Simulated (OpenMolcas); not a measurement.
# Nd²⁺ among point charges: CASSCF levels and susceptibility, part 2 of 2

How does a field of 6 point charges split the states of Nd²⁺, and what χT follows?

OpenMolcas 26.06; ANO-RCC-VDZP, DKH2, active space 4 electrons in 7 orbitals (4f), orbitals: highest spin of each parity. Surroundings: 6 point charges of -1.5 e arranged as an octahedron (Oh), 3 Å from the ion. The steps go on from the part before.

## Step 6: State interaction with spin-orbit coupling

Contents of a.inp:

```
&RASSI
NrOfJobIphs=3 32 106 31
1 2 3 4 5 6 7 8 9 10 11 12 13 14 15 16 17 18 19 20 21 22 23 24 25 26 27
28 29 30 31 32
1 2 3 4 5 6 7 8 9 10 11 12 13 14 15 16 17 18 19 20 21 22 23 24 25 26 27
28 29 30 31 32 33 34 35 36 37 38 39 40 41 42 43 44 45 46 47 48 49 50 51
52 53 54 55 56 57 58 59 60 61 62 63 64 65 66 67 68 69 70 71 72 73 74 75
76 77 78 79 80 81 82 83 84 85 86 87 88 89 90 91 92 93 94 95 96 97 98 99
100 101 102 103 104 105 106
1 2 3 4 5 6 7 8 9 10 11 12 13 14 15 16 17 18 19 20 21 22 23 24 25 26 27
28 29 30 31
IphNames
JOB001
JOB002
JOB003
EJob
SpinOrbit
DIPRint=1.0
SOCoupling=1000.0
Subsets=2
Property=9
'ANGMOM' 1 'ANGMOM' 2 'ANGMOM' 3 'MLTPL  1' 1 'MLTPL  1' 2 'MLTPL  1' 3
'AMFI' 1 'AMFI' 2 'AMFI' 3
SOProperty=3
'ANGMOM' 1 'ANGMOM' 2 'ANGMOM' 3
```

The log of the run:

```text
SPIN-FREE ENERGIES:
  (Shifted by EMIN (a.u.) =      -9618.6438238882)

 SF State       Relative EMIN(au)   Rel lowest level(eV)    D:o, cm**(-1)      L_eff

     1             0.0000000000        0.0000000000              0.0000         6.0
     2             0.0001054967        0.0028707106             23.1538         6.0
     3             0.0001054967        0.0028707106             23.1538         6.0
     4             0.0001054967        0.0028707106             23.1538         6.0
     5             0.0001924406        0.0052365766             42.2358         6.0
     6             0.0001924406        0.0052365766             42.2358         6.0
     7             0.0001924406        0.0052365766             42.2358         6.0
     8             0.0008094643        0.0220266464            177.6569         6.0
     9             0.0008250055        0.0224495437            181.0678         6.0
    10             0.0008250055        0.0224495437            181.0678         6.0
    11             0.0008250055        0.0224495437            181.0678         6.0
    12             0.0008317375        0.0226327294            182.5453         6.0
    13             0.0008317375        0.0226327294            182.5453         6.0
    14             0.0603682188        1.6427029175          13249.2926         3.0
    15             0.0609639339        1.6589131523          13380.0369         3.0
    16             0.0609639339        1.6589131523          13380.0369         3.0
    17             0.0609639339        1.6589131523          13380.0369         3.0
    18             0.0610891832        1.6623213606          13407.5260         0.0
    19             0.0615517787        1.6749092251          13509.0539         3.0
    20             0.0615517787        1.6749092251          13509.0539         3.0
    21             0.0615517787        1.6749092251          13509.0539         3.0
    33             0.0721126622        1.9622855034          15826.8999         7.0
    34             0.0721126622        1.9622855034          15826.8999         7.0
    35             0.0721126622        1.9622855034          15826.8999         7.0
    36             0.0721404174        1.9630407628          15832.9915         7.0
    37             0.0721404174        1.9630407628          15832.9915         7.0
    38             0.0721404174        1.9630407628          15832.9915         7.0
    39             0.0722796048        1.9668282427          15863.5396         7.0
    40             0.0723545783        1.9688683779          15879.9944         7.0
    41             0.0723545783        1.9688683779          15879.9944         7.0
    42             0.0723545783        1.9688683779          15879.9944         7.0
    43             0.0723880576        1.9697793957          15887.3423         7.0
    44             0.0723880576        1.9697793957          15887.3423         7.0
    45             0.0724286225        1.9708832210          15896.2452         7.0
    46             0.0724286225        1.9708832210          15896.2452         7.0
    47             0.0724286225        1.9708832210          15896.2452         7.0
    48             0.0916869323        2.4949285281          20122.9557         5.0
    49             0.0916869323        2.4949285281          20122.9557         5.0
    50             0.0916869323        2.4949285281          20122.9557         5.0
    51             0.0918283711        2.4987772748          20153.9979         5.0
Eigenvalues of complex Hamiltonian:
   -----------------------------------
  (Shifted by EMIN (a.u.) =      -9618.6438238882)

 SO State       Relative EMIN(au)   Rel lowest level(eV)    D:o, cm**(-1)     J-value

     1            -0.0147981133        0.0000000001              0.0000         3.4
     2            -0.0147981133        0.0000000000              0.0000         3.0
     3            -0.0147981133        0.0000000001              0.0000         3.1
     4            -0.0144034993        0.0107379943             86.6078         3.3
     5            -0.0144034993        0.0107379942             86.6078         3.1
     6            -0.0143099139        0.0132845839            107.1474         1.7
     7            -0.0143099139        0.0132845840            107.1474         3.8
     8            -0.0143099139        0.0132845838            107.1474         3.7
     9            -0.0141788459        0.0168511265            135.9135         3.2
    10            -0.0092203001        0.1517800312           1224.1885         4.2
    11            -0.0092203001        0.1517800312           1224.1885         3.6
    12            -0.0092203001        0.1517800312           1224.1885         4.2
    13            -0.0091688248        0.1531807444           1235.4860         4.1
    14            -0.0091688248        0.1531807443           1235.4860         3.9
    15            -0.0090391071        0.1567105433           1263.9558         4.6
    16            -0.0090391071        0.1567105433           1263.9558         3.7
    17            -0.0090391071        0.1567105433           1263.9558         3.7
    18            -0.0089353138        0.1595349027           1286.7358         3.6
    19            -0.0089353138        0.1595349026           1286.7358         4.8
    20            -0.0089353138        0.1595349025           1286.7358         3.6
    21            -0.0031917892        0.3158241700           2547.2937         4.8
    22            -0.0031485080        0.3170019106           2556.7928         4.9
    23            -0.0031485080        0.3170019105           2556.7928         4.9
    24            -0.0031485080        0.3170019105           2556.7928         4.6
    25            -0.0030985738        0.3183606891           2567.7521         5.4
    26            -0.0030985738        0.3183606890           2567.7521         4.4
    27            -0.0030985738        0.3183606891           2567.7521         4.5
    28            -0.0029863632        0.3214140964           2592.3795         4.8
    29            -0.0029144931        0.3233697808           2608.1532         5.7
    30            -0.0029144931        0.3233697807           2608.1532         2.4
    31            -0.0029144931        0.3233697807           2608.1532         5.7
    32            -0.0028980583        0.3238169935           2611.7602         5.1
    33            -0.0028980583        0.3238169933           2611.7602         4.6
    34             0.0033085147        0.4927064482           3973.9455         5.4
    35             0.0033085147        0.4927064482           3973.9455         5.4
    36             0.0033085147        0.4927064482           3973.9455         6.0
    37             0.0033776629        0.4945880674           3989.1218         5.5
    38             0.0033776629        0.4945880674           3989.1218         5.8
    39             0.0034203761        0.4957503536           3998.4963         4.3
    40             0.0034203761        0.4957503537           3998.4963         6.1
    41             0.0034203761        0.4957503536           3998.4963         6.2
Weights of the five most important spin-orbit-free states for each spin-orbit state.

 SO State  Total energy (au)           Spin-free states, spin, and weights
 -------------------------------------------------------------------------------------------------------
    1        -0.014798       3 2.0  0.1901    6 2.0  0.1807    1 2.0  0.1692    2 2.0  0.1589    7 2.0  0.1218
    2        -0.014798       5 2.0  0.2241    1 2.0  0.1692    2 2.0  0.1515    4 2.0  0.1440    3 2.0  0.1400
    3        -0.014798       4 2.0  0.2050    7 2.0  0.1789    1 2.0  0.1692    2 2.0  0.1251    6 2.0  0.1224
    4        -0.014403      11 2.0  0.1676    8 2.0  0.1425    4 2.0  0.1292    1 2.0  0.1155    3 2.0  0.0991
    5        -0.014403       2 2.0  0.1443    8 2.0  0.1425    9 2.0  0.1331   10 2.0  0.1217    1 2.0  0.1155
    6        -0.014310      10 2.0  0.2168   12 2.0  0.1212    8 2.0  0.1151    5 2.0  0.1142    7 2.0  0.1136
    7        -0.014310      11 2.0  0.3110   13 2.0  0.1958    8 2.0  0.1151    6 2.0  0.1142    7 2.0  0.1142
    8        -0.014310       9 2.0  0.2138   12 2.0  0.1757    8 2.0  0.1151    5 2.0  0.1142    6 2.0  0.1136
    9        -0.014179      13 2.0  0.2029   12 2.0  0.2029   11 2.0  0.1421   10 2.0  0.1421    9 2.0  0.1421
   10        -0.009220       2 2.0  0.2437    6 2.0  0.1546    7 2.0  0.1531    5 2.0  0.1248   11 2.0  0.1102
   11        -0.009220       3 2.0  0.2186    5 2.0  0.1542    7 2.0  0.1541    6 2.0  0.1241   10 2.0  0.0908
   12        -0.009220       4 2.0  0.2335    6 2.0  0.1538    5 2.0  0.1535    7 2.0  0.1252    9 2.0  0.0887
```

These steps: 56 s of run time, 1 thread of Intel Xeon 6975P-C (Granite Rapids), shared host.

Spin-free states, with their symmetry labels:

```
state  degeneracy  E (cm-1)  free-ion L (%)
  5A1           1         0         I (100)
  5T1           3        23         I (100)
  5T2           3        42         I (100)
  5A2           1       178         I (100)
  5T2           3       181         I (100)
   5E           2       183         I (100)
  5A2           1     13249         F (100)
  5T2           3     13380         F (100)
  5A1           1     13408         S (100)
  5T1           3     13509         F (100)
  3T1           3     15827         K (100)
  3T2           3     15833         K (100)
  3A2           1     15864         K (100)
  3T2           3     15880         K (100)
   3E           2     15887         K (100)
  3T1           3     15896         K (100)
  3T1           3     20123         H (100)
   3E           2     20154         H (100)
  3T2           3     20344         H (100)
  3T1           3     20410         H (100)
  5A1           1     20837         G (100)
  5T1           3     20936         G (100)
   5E           2     21012         G (100)
  5T2           3     21194         G (100)
```

With spin-orbit coupling:

| E (cm-1) | Degeneracy | Label | 2S+1 | J | abs mJ (%) |
| --- | --- | --- | --- | --- | --- |
| 0.0 | 3 | T2 | 5 | 4.00 | 3 (58) |
| 86.6 | 2 | E | 5 | 4.00 | 2 (50) |
| 107.1 | 3 | T1 | 5 | 4.00 | 1 (58) |
| 135.9 | 1 | A1 | 5 | 4.00 | 0 (58) |
| 1224 | 3 | T1 | 5 | 5.00 | 3 (58) |
| 1235 | 2 | E | 5 | 4.99 | 2 (50) |
| 1264 | 3 | T2 | 5 | 5.00 | 2 (33) |
| 1287 | 3 | T1 | 5 | 5.00 | 5 (35) |
| 2547 | 1 | A1 | 5 | 6.00 | 4 (87) |
| 2557 | 3 | T1 | 5 | 6.00 | 4 (33) |
| 2568 | 3 | T2 | 5 | 6.00 | 5 (38) |
| 2592 | 1 | A2 | 5 | 6.00 | 2 (69) |
| 2608 | 3 | T2 | 5 | 6.00 | 1 (54) |
| 2612 | 2 | E | 5 | 6.00 | 0 (44) |
| 3974 | 3 | T1 | 5 | 7.00 | 5 (55) |
| 3989 | 2 | E | 5 | 7.00 | 4 (50) |
| 3998 | 3 | T2 | 5 | 7.00 | 3 (49) |
| 4015 | 1 | A2 | 5 | 7.00 | 2 (54) |
| 4058 | 3 | T2 | 5 | 7.00 | 7 (32) |
| 4062 | 3 | T1 | 5 | 7.00 | 7 (34) |
| 5469 | 3 | T2 | 5 | 8.00 | 5 (52) |
| 5475 | 2 | E | 5 | 8.00 | 6 (49) |
| 5507 | 3 | T1 | 5 | 8.00 | 4 (33) |
| 5519 | 3 | T2 | 5 | 8.00 | 7 (37) |

The table of states holds 24 of 72 computed; the rest, higher up, is left out.

Powder χT (cm³ K/mol): 0.58 at 2 K, 0.59 at 5 K, 0.61 at 10 K, 0.66 at 20 K, 0.79 at 50 K, 0.89 at 100 K, 0.94 at 150 K, 0.97 at 200 K, 1.00 at 250 K, 1.03 at 300 K.

Stevens parameters of the J = 4 multiplet, 136 cm⁻¹ wide (cm⁻¹): B40 = 4.370e-02, B44 = 2.185e-01, B60 = 7.449e-05, B64 = -1.578e-03.

Orbitals of the lowest block (energies include the constant potential of the surroundings):

```
shell     space  energy (hartree)  mean occupation  ⟨r²⟩ (bohr²)
   1s  inactive        -1606.1345            2.000      0.000726
   2s  inactive         -263.0730            2.000        0.0119
   2p  inactive         -235.2402            6.000       0.00957
   3s  inactive          -57.9313            2.000        0.0804
   3p  inactive          -48.9082            6.000        0.0804
   3d  inactive          -36.1960           10.000        0.0684
   4s  inactive          -11.3687            2.000         0.416
   4p  inactive           -8.3045            6.000         0.469
   4d  inactive           -3.7901           10.000         0.584
   4f      RAS2                              4.000          1.33
   5s  inactive           -0.7197            2.000          2.53
   5p  inactive            0.1107            6.000          3.41
```

## Step 7: Outcome

What follows sums up all 2 parts.

| quantity | value |
| --- | --- |
| method | CASSCF |
| spin-free ground state | 5A1, 1-fold in its orbital part |
| first state of the same spin within the active space | 5T1 at 23.2 cm⁻¹ |
| lowest level | 3-fold T2 |
| next level | 86.6 cm⁻¹ |
| χT at 300 K | 1.03 cm³ K/mol |
| effective moment at 300 K | 2.87 μB |

In words: The spin-free ground state (5A1) comes to 100 % from free-ion I terms and keeps the highest spin of the shell. The triplets, singlets rest on orbitals optimised for another spin in at least one step, which raises them against the optimised states. Not all states of the active space went into the spin-orbit step. High states of lower spin are left out of the spin-orbit mixing, and CASSCF puts spin-flip levels too high. This is an electrostatic model: the charges have no orbitals.
